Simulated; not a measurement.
# Mg3SeS2: further runs on a relaxed guess, part 2 of 3

This session takes a relaxed cell of Mg3SeS2 and sets out to see whether it has a gap, which orbitals make up the states near it and how charge is shared, tighten the relaxation, compute its phonons and get its elastic tensor.

DFT PBE, scalar-relativistic, plane waves, PAW. The steps go on from the part before.

## 5. Force constants and dispersion

File input.yaml:

```yaml
crystal:
  lattice:
    - [3.7636684857, 0.0, 0.0]
    - [-1.8818342428, 3.2594325201, 0.0]
    - [0.0, 0.0, 9.2236363351]
  atoms:
    - { symbol: Mg, position: [0.0, 0.0, 0.5] }
    - { symbol: Mg, position: [0.6666666667, 0.3333333333, 0.1756713351] }
    - { symbol: Mg, position: [0.3333333333, 0.6666666667, 0.8243286649] }
    - { symbol: Se, position: [0.0, 0.0, 0.0] }
    - { symbol: S, position: [0.3333333333, 0.6666666667, 0.337755512] }
    - { symbol: S, position: [0.6666666667, 0.3333333333, 0.662244488] }
basis:
  ecutwfc: 420
kpoints:
  mp_grid: { grid: [12, 12, 4] }
hamiltonian:
  xc: pbe
scf:
  occupations: { method: fixed }
output:
  eigenvalues: true
phonons:
  method: dfpt
  dielectric: true
  rigid_motions: translations
  eigenvectors: true
  qmesh: [2, 2, 1]
  temperatures: { t_max: 1000, t_step: 100 }
  qpath:
    path:
      - [[0.0, 0.0, 0.0], [0.5, 0.0, 0.0], [0.33333333, 0.33333333, 0.0], [0.0, 0.0, 0.0], [0.0, 0.0, 0.5], [0.5, 0.0, 0.5], [0.33333333, 0.33333333, 0.5], [0.0, 0.0, 0.5]]
      - [[0.5, 0.0, 0.5], [0.5, 0.0, 0.0]]
      - [[0.33333333, 0.33333333, 0.5], [0.33333333, 0.33333333, 0.0]]
    npoints: 8
```

On the command line:

```
$ dft run input.yaml --threads 1 --pin off --max-ram 2560MiB --backend cpu --events-out ev --progress --plain --runs-dir out
```

The log of the run:

```text
Warning: phonons: the dynamical matrix that this run interpolates holds no multipole term above the dipole-dipole one, and a site of this crystal is no centre of inversion, so its interpolated transverse optical and acoustic branches and sound speeds can stay off near Gamma, and the density of states and the thermodynamics with them. What a run solves at a wave vector of phonons.qpoints, Gamma apart, where the deck admits one, is free of this, and under fd what a larger phonons.supercell samples
Warning: RAYON_NUM_THREADS=1 ignored (pool sized by the plan → 1); use --threads N
Engine: dft, x86_64-unknown-linux-gnu
Pseudopotentials: kind: paw
Pseudopotential: Mg, paw, valence charge 10, recommended cutoff 420 eV (normal), Mg.paw
Pseudopotential: Se, paw, valence charge 16, recommended cutoff 420 eV (normal), Se.paw
Pseudopotential: S, paw, valence charge 6, recommended cutoff 420 eV (normal), S.paw
Functional definition: PBE
  parameter kappa = 0.804
  parameter beta = 0.06672455060314922
  exchange = pbe_x(kappa = kappa, mu = beta*pi^2/3)
  correlation = pbe_c(beta = beta)
Crystal: 6 atoms, lattice volume = 113.150 Å³
Basis set: ecut = 420 eV, 2227 PW (Γ), exchange–correlation on 54×54×128 points (8 copies of the dense FFT grid, shifted against one another)
Bands: 35, of which v1, the nominal top of the filled ones, is band 29 counted from 1 (28 counted from 0)
Symmetry: 12 space group operations
k-points: 164 of 576 (irreducible under 2 space group operations, time reversal used)
Non-local potential: Mg, projectors of the file, l = 0: 3, l = 1: 2, l = 2: 1
Non-local potential: Se, projectors of the file, l = 0: 2, l = 1: 2, l = 2: 3, l = 3: 1
Non-local potential: S, projectors of the file, l = 0: 2, l = 1: 2, l = 2: 2
PAW form: soft (Blöchl's): semilocal exchange-correlation on the pseudo side does not see the compensation charge
PAW one-centre angular grid: Mg, 110 points (default); XC on 64 Gauss nodes
PAW one-centre angular grid: Se, 590 points (default); XC on 64 Gauss nodes
PAW one-centre angular grid: S, 110 points (default); XC on 64 Gauss nodes
Initial density: superposition of atomic densities (neutral atoms: chi_scale 0, normalization atom), corrected by the library's trained network
Initial wavefunctions: pseudopotential atomic-orbital guess
Functional: x = pbe(κ = 0.804, μ = 0.2195149727645171), c = pbe(β = 0.06672455060314922)
SCF iter   1: F=—  HF=-13052.796044 eV  |F-HF|=—  |Δ(HF+E_count)|=         —  Δρ=7.82e-4  dr2=1.00e-3  ethr=1.77e-3  ⟨swp⟩=4.9  Hψ=19935  notcnv=0  defer=598
preconditioner: auto → Resta (q_TF=auto, 2.441 Å⁻¹)  ε∞=4.0  [insulator: Δε(μ)=1.939 eV  Ē_g=9.909 eV  n_scr=36 (ndim 8)  ℏωp=17.1 eV  f_vac=0.000  ε∞_Penn≈4.0]
SCF iter   2: F=—  HF=-13052.793645 eV  |F-HF|=—  |Δ(HF+E_count)|=   2.40e-3  Δρ=4.39e-4  dr2=3.44e-4  ethr=1.72e-6  ⟨swp⟩=2.7  Hψ=11375  notcnv=0  defer=656
SCF iter   3: F=—  HF=-13052.793649 eV  |F-HF|=—  |Δ(HF+E_count)|=   4.17e-6  Δρ=1.60e-4  dr2=2.12e-5  ethr=5.93e-7  ⟨swp⟩=2.0  Hψ=7686  notcnv=0  defer=654
SCF iter   4: F=—  HF=-13052.793641 eV  |F-HF|=—  |Δ(HF+E_count)|=   7.37e-6  Δρ=6.67e-5  dr2=3.94e-6  ethr=3.65e-8  ⟨swp⟩=2.0  Hψ=10218  notcnv=0  defer=387
SCF iter   5: F=—  HF=-13052.793642 eV  |F-HF|=—  |Δ(HF+E_count)|=   2.37e-7  Δρ=1.95e-5  dr2=4.59e-7  ethr=6.80e-9  ⟨swp⟩=2.0  Hψ=10218  notcnv=0  defer=284
SCF iter   6: F=—  HF=-13052.793641 eV  |F-HF|=—  |Δ(HF+E_count)|=   1.95e-7  Δρ=4.64e-6  dr2=1.69e-8  ethr=7.92e-10  ⟨swp⟩=3.0  Hψ=10224  notcnv=0  defer=284
SCF iter   7: F=—  HF=-13052.793641 eV  |F-HF|=—  |Δ(HF+E_count)|=   8.80e-9  Δρ=2.18e-6  dr2=4.93e-9  ethr=2.92e-11  ⟨swp⟩=2.0  Hψ=10224  notcnv=0  defer=284
SCF iter   8: F=—  HF=-13052.793641 eV  |F-HF|=—  |Δ(HF+E_count)|=   1.91e-9  Δρ=3.65e-7  dr2=1.86e-10  ethr=8.49e-12  ⟨swp⟩=2.0  Hψ=10224  notcnv=0  defer=284
SCF iter   9: F=-13052.793641 eV  HF=-13052.793641 eV  |F-HF|=1.27e-11  |Δ(HF+E_count)|=  2.73e-11  Δρ=9.54e-8  dr2=1.12e-11  ethr=1.00e-12  ⟨swp⟩=12.2  Hψ=34553  notcnv=0
SCF 1 converged in 9 iterations: F = -13052.793641 eV  dr2 = 1.12e-11
DFPT response loops at Γ: preconditioner auto → Resta (q_TF=auto, 2.441 Å⁻¹)  ε∞=5.5 (no band partly filled); β = 1.00, the filter's whole step (`scf.mixing.beta` (0.50) is not read by the response loops at its default; to damp them type it under 1.00, their step now; it binds the ground state too); Broyden in place of MSR1
the run's response loops start from zero, take more passes and end by a threshold: the memory limit or budget leaves too little room for the subspace of the ground state's own states beside the solves, or none could be made (phonons.method)
── the response to a field inside a basis, on 12×12×4 k-points: an SCF that follows is theirs, and a resumed run solves both again ──
Bands: 30, of which v1, the nominal top of the filled ones, is band 29 counted from 1 (28 counted from 0)
k-points: 156 of 576 (irreducible under 4 space group operations)
Initial density: handed on by an earlier stage of this run
Initial wavefunctions: pseudopotential atomic-orbital guess (no wavefunctions were taken with the density)
Eigensolver: Dense (156 Hₖ)
SCF iter   1: F=—  HF=-13052.758393 eV  |F-HF|=—  |Δ(HF+E_count)|=         —  Δρ=1.76e-4  dr2=8.84e-6  ethr=1.00e-1
preconditioner: auto → Resta (q_TF=auto, 2.441 Å⁻¹)  ε∞=5.2  [insulator: Δε(μ)=2.095 eV  Ē_g=8.385 eV  n_scr=36 (ndim 8)  ℏωp=17.1 eV  f_vac=0.000  ε∞_Penn≈5.2]
SCF iter   2: F=—  HF=-13052.758403 eV  |F-HF|=—  |Δ(HF+E_count)|=   1.07e-5  Δρ=9.75e-5  dr2=3.10e-6  ethr=1.52e-8
SCF iter   3: F=—  HF=-13052.758408 eV  |F-HF|=—  |Δ(HF+E_count)|=   4.79e-6  Δρ=1.20e-5  dr2=1.33e-7  ethr=5.34e-9
SCF iter   4: F=-13052.758408 eV  HF=-13052.758408 eV  |F-HF|=1.49e-8  |Δ(HF+E_count)|=   7.39e-9  Δρ=4.36e-6  dr2=1.11e-8  ethr=2.30e-10
SCF 1 converged in 4 iterations: F = -13052.758408 eV  dr2 = 1.11e-8
DFPT response loops at Γ: preconditioner auto → Resta (q_TF=auto, 2.441 Å⁻¹)  ε∞=5.4 (no band partly filled); β = 1.00, the filter's whole step (`scf.mixing.beta` (0.50) is not read by the response loops at its default; to damp them type it under 1.00, their step now; it binds the ground state too); Broyden in place of MSR1
NSCF: frozen V_eff on 69 k-points
NSCF: frozen V_eff on 328 k-points
DFPT response loops at q = (0, -0.5, 0) (fractional): preconditioner auto → Resta (q_TF=auto, 2.441 Å⁻¹)  ε∞=5.5 (no band partly filled); β = 1.00, the filter's whole step (`scf.mixing.beta` (0.50) is not read by the response loops at its default; to damp them type it under 1.00, their step now; it binds the ground state too); Broyden in place of MSR1
```

Run time: 60 min. Hardware: 1 thread of Intel Xeon at 2.50GHz (Skylake/Cascade Lake), shared host.

Time ran out before the run ended; nothing from it is used below.

## 6. Linear response at Γ

input.yaml, as its differences from that of step 5:

```diff
@@ -27,9 +27 @@
   eigenvectors: true
-  qmesh: [2, 2, 1]
-  temperatures: { t_max: 1000, t_step: 100 }
-  qpath:
-    path:
-      - [[0.0, 0.0, 0.0], [0.5, 0.0, 0.0], [0.33333333, 0.33333333, 0.0], [0.0, 0.0, 0.0], [0.0, 0.0, 0.5], [0.5, 0.0, 0.5], [0.33333333, 0.33333333, 0.5], [0.0, 0.0, 0.5]]
-      - [[0.5, 0.0, 0.5], [0.5, 0.0, 0.0]]
-      - [[0.33333333, 0.33333333, 0.5], [0.33333333, 0.33333333, 0.0]]
-    npoints: 8
```

On the command line:

```
$ dft run input.yaml --threads 1 --pin off --max-ram 2560MiB --backend cpu --events-out ev --progress --plain --runs-dir out
```

The log of the run:

```text
Warning: RAYON_NUM_THREADS=1 ignored (pool sized by the plan → 1); use --threads N
[... 10 set-up lines as earlier in the session ...]
Crystal: 6 atoms, lattice volume = 113.150 Å³
Basis set: ecut = 420 eV, 2227 PW (Γ), exchange–correlation on 54×54×128 points (8 copies of the dense FFT grid, shifted against one another)
Bands: 35, of which v1, the nominal top of the filled ones, is band 29 counted from 1 (28 counted from 0)
[... 1 set-up line as earlier in the session ...]
k-points: 164 of 576 (irreducible under 2 space group operations, time reversal used)
[... 10 set-up lines as earlier in the session ...]
SCF iter   1: F=—  HF=-13052.796044 eV  |F-HF|=—  |Δ(HF+E_count)|=         —  Δρ=7.82e-4  dr2=1.00e-3  ethr=1.77e-3  ⟨swp⟩=4.9  Hψ=19935  notcnv=0  defer=598
preconditioner: auto → Resta (q_TF=auto, 2.441 Å⁻¹)  ε∞=4.0  [insulator: Δε(μ)=1.939 eV  Ē_g=9.909 eV  n_scr=36 (ndim 8)  ℏωp=17.1 eV  f_vac=0.000  ε∞_Penn≈4.0]
SCF iter   2: F=—  HF=-13052.793645 eV  |F-HF|=—  |Δ(HF+E_count)|=   2.40e-3  Δρ=4.39e-4  dr2=3.44e-4  ethr=1.72e-6  ⟨swp⟩=2.7  Hψ=11375  notcnv=0  defer=656
SCF iter   3: F=—  HF=-13052.793649 eV  |F-HF|=—  |Δ(HF+E_count)|=   4.17e-6  Δρ=1.60e-4  dr2=2.12e-5  ethr=5.93e-7  ⟨swp⟩=2.0  Hψ=7686  notcnv=0  defer=654
SCF iter   4: F=—  HF=-13052.793641 eV  |F-HF|=—  |Δ(HF+E_count)|=   7.37e-6  Δρ=6.67e-5  dr2=3.94e-6  ethr=3.65e-8  ⟨swp⟩=2.0  Hψ=10218  notcnv=0  defer=387
SCF iter   5: F=—  HF=-13052.793642 eV  |F-HF|=—  |Δ(HF+E_count)|=   2.37e-7  Δρ=1.95e-5  dr2=4.59e-7  ethr=6.80e-9  ⟨swp⟩=2.0  Hψ=10218  notcnv=0  defer=284
SCF iter   6: F=—  HF=-13052.793641 eV  |F-HF|=—  |Δ(HF+E_count)|=   1.95e-7  Δρ=4.64e-6  dr2=1.69e-8  ethr=7.92e-10  ⟨swp⟩=3.0  Hψ=10224  notcnv=0  defer=284
SCF iter   7: F=—  HF=-13052.793641 eV  |F-HF|=—  |Δ(HF+E_count)|=   8.80e-9  Δρ=2.18e-6  dr2=4.93e-9  ethr=2.92e-11  ⟨swp⟩=2.0  Hψ=10224  notcnv=0  defer=284
SCF iter   8: F=—  HF=-13052.793641 eV  |F-HF|=—  |Δ(HF+E_count)|=   1.91e-9  Δρ=3.65e-7  dr2=1.86e-10  ethr=8.49e-12  ⟨swp⟩=2.0  Hψ=10224  notcnv=0  defer=284
SCF iter   9: F=-13052.793641 eV  HF=-13052.793641 eV  |F-HF|=1.27e-11  |Δ(HF+E_count)|=  2.73e-11  Δρ=9.54e-8  dr2=1.12e-11  ethr=1.00e-12  ⟨swp⟩=12.2  Hψ=34553  notcnv=0
SCF 1 converged in 9 iterations: F = -13052.793641 eV  dr2 = 1.12e-11
DFPT response loops at Γ: preconditioner auto → Resta (q_TF=auto, 2.441 Å⁻¹)  ε∞=5.5 (no band partly filled); β = 1.00, the filter's whole step (`scf.mixing.beta` (0.50) is not read by the response loops at its default; to damp them type it under 1.00, their step now; it binds the ground state too); Broyden in place of MSR1
the run's response loops start from zero, take more passes and end by a threshold: the memory limit or budget leaves too little room for the subspace of the ground state's own states beside the solves, or none could be made (phonons.method)
```

Wall time 20 min (1 thread of Intel Xeon at 2.50GHz (Skylake/Cascade Lake), shared host).

It was stopped at the time limit.

(Continued in part 3 of 3.)
